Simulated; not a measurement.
**Ba (P6/mmm): comparison of functionals at one structure in Python**

How far apart do the functionals lie for Ba (P6/mmm) at one structure? The task is a comparison of functionals at one structure, for Ba (P6/mmm).

All numbers are computed with an electronic-structure code, driven from Python. The levels of theory stand in the script.

### 1 The structure

It takes space group P6/mmm (No. 191, hexagonal). Conventional cell: a = 4.312 Å, b = 4.312 Å, c = 3.913 Å, α = 90.00°, β = 90.00°, γ = 120.00°. Around Ba (site symmetry 6/mmm) lie 8 Ba at 3.91 to 4.31 Å.

No structure file is read: the coordinates are typed or built in the script.

### 2 The script

run_xc.py

```python
'''Functional comparison for Ba (totals differ with the potentials too).'''

from dataclasses import dataclass

import dft as az


@dataclass(frozen=True)
class Options:
    smearing: str = 'fermi_dirac'
    smearing_width: float = 0.1
    cutoff_ev: int = 550


cfg = Options()

xtal = (
    az.Lattice.from_parameters(4.311614, 4.311614, 3.913413, alpha=90.0, beta=90.0, gamma=120.0)
    .atom('Ba', (0.0, 0.0, 0.0))
)

model = (
    xtal.calculation()
    .kpoints(8)
    .occupations(cfg.smearing, width=cfg.smearing_width)
    .basis(cfg.cutoff_ev)
    .stress()
)

rows = []
for value in ['blyp', 'pbesol', 'lda']:
    rep = model.functional(value).run().report
    rows.append((value, rep['free_energy_ev'] / len(rep['lattice']['sites']), rep['n_iterations'], sum(rep['stress_gpa'][i][i] for i in range(3)) / 3, rep['n_kpoints']))

print('  functional   F/atom (eV)    iterations       P (GPa)      k-points')
for row in rows:
    print(f'{str(row[0]):>12s}  {row[1]:12.5f}  {row[2]:12d}  {row[3]:12.3f}  {row[4]:12d}')
```

### 3 Launch

On the command line:

```
python run_xc.py
```

Standard output:

```text
  functional   F/atom (eV)    iterations       P (GPa)      k-points
        blyp   -5968.13556             6         0.489            50
      pbesol   -5862.44035             6        -0.721            50
         lda   -5779.38537             6        -1.292            50
```

Run time: 7 s. Hardware: 1 thread of Arm Neoverse V2, shared host; peak memory 0.41 GiB.

### 4 What each run gave

From the records of these 3 runs:

| run | functional | energy (eV/atom) | pressure (GPa) | SCF cycles | CPU time (s) |
| --- | --- | --- | --- | --- | --- |
| 1 | blyp | -5968.1356 | 0.49 | 6 | 2.2 |
| 2 | pbesol | -5862.4403 | -0.72 | 6 | 2.1 |
| 3 | lda | -5779.3854 | -1.29 | 6 | 2.1 |

Energies are free energies F = E - TS of the smeared occupations. Totals hang on method, basis and potentials, so only like runs compare.

### 5 Summary of results

```
             quantity                         value
        runs compared                             3
pressure at this cell  -1.3 (lda) to 0.5 GPa (blyp)
```

From lowest to highest: LDA (-1.3 GPa), PBEsol (-0.7 GPa) and BLYP (0.5 GPa). At a fixed cell a lower pressure usually means a smaller equilibrium volume, so LDA prefers the smallest cell and BLYP the largest. Notes:
- The mesh is modest for a metal, so energies can be off by several to tens of meV an atom and pressures by half a GPa or more; differences at equal mesh fare better.
- Pressure is positive in compression.
- This isn't the structure that Ba takes at ambient conditions.
- Total energies of different functionals can't be compared; pressures, moments and gaps at this one structure can. 
